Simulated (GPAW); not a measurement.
Crystal: NbTe.

```
Te Nb
1.0
     3.70297    0.00000    0.00000
    -1.85149    3.20687    0.00000
     0.00000    0.00000    3.69421
Te Nb
1 1
Direct
  0.66667 0.33333 0.00000
  0.00000 0.00000 0.50000
```

The cell comes from a database or a generator and needn't be the stable form of this composition.

- Program: GPAW 26.7.0
- Task: relaxation of cell and atoms
- Functional: PBEsol
- Potentials or basis: PAW data sets generated in the run's folder for this functional
- Cutoff: 600 eV
- Basis: pw
- k mesh: 7 × 7 × 6
- Occupations: fermi-dirac, width 0.05 eV
- Spin: no spin polarisation

At the start: pressure -6.1 GPa; volume 21.93 Å³/atom.

Where does the relaxation end?

Over 7 steps the energy falls by 21.9 meV/atom and the volume is 20.84 Å³/atom (-5.0 %); space group P-6m2 (No. 187, to 0.05 Å).

The path:
```tsv
step	energy change (eV)	largest force (eV/Å)	pressure (GPa)	volume (Å³)
1	0.0000	0.0000	-6.10	43.87
2	-0.0248	0.0000	-4.06	43.09
3	-0.0424	0.0000	0.27	41.65
4	-0.0427	0.0000	-0.01	41.73
5	-0.0432	0.0000	-0.25	41.78
6	-0.0437	0.0000	-0.28	41.76
7	-0.0438	0.0000	-0.11	41.69
```

Final structure:
```yaml
crystal:
  lattice:
    - [3.62853, 0.00000, 0.00000]
    - [-1.81427, 3.14240, 0.00000]
    - [0.00000, 0.00000, 3.65622]
  atoms:
    - { symbol: Te, position: [0.66667, 0.33333, 0.00000] }
    - { symbol: Nb, position: [0.00000, 0.00000, 0.50000] }
```

Caveat: the real-space grid changes only in steps as the cell moves.

Run time: the PBEsol cell relaxation behind this (2 atoms in its input) took 90 s of wall time on one thread of Arm Neoverse V2. The host was shared with other jobs, which can slow a run.
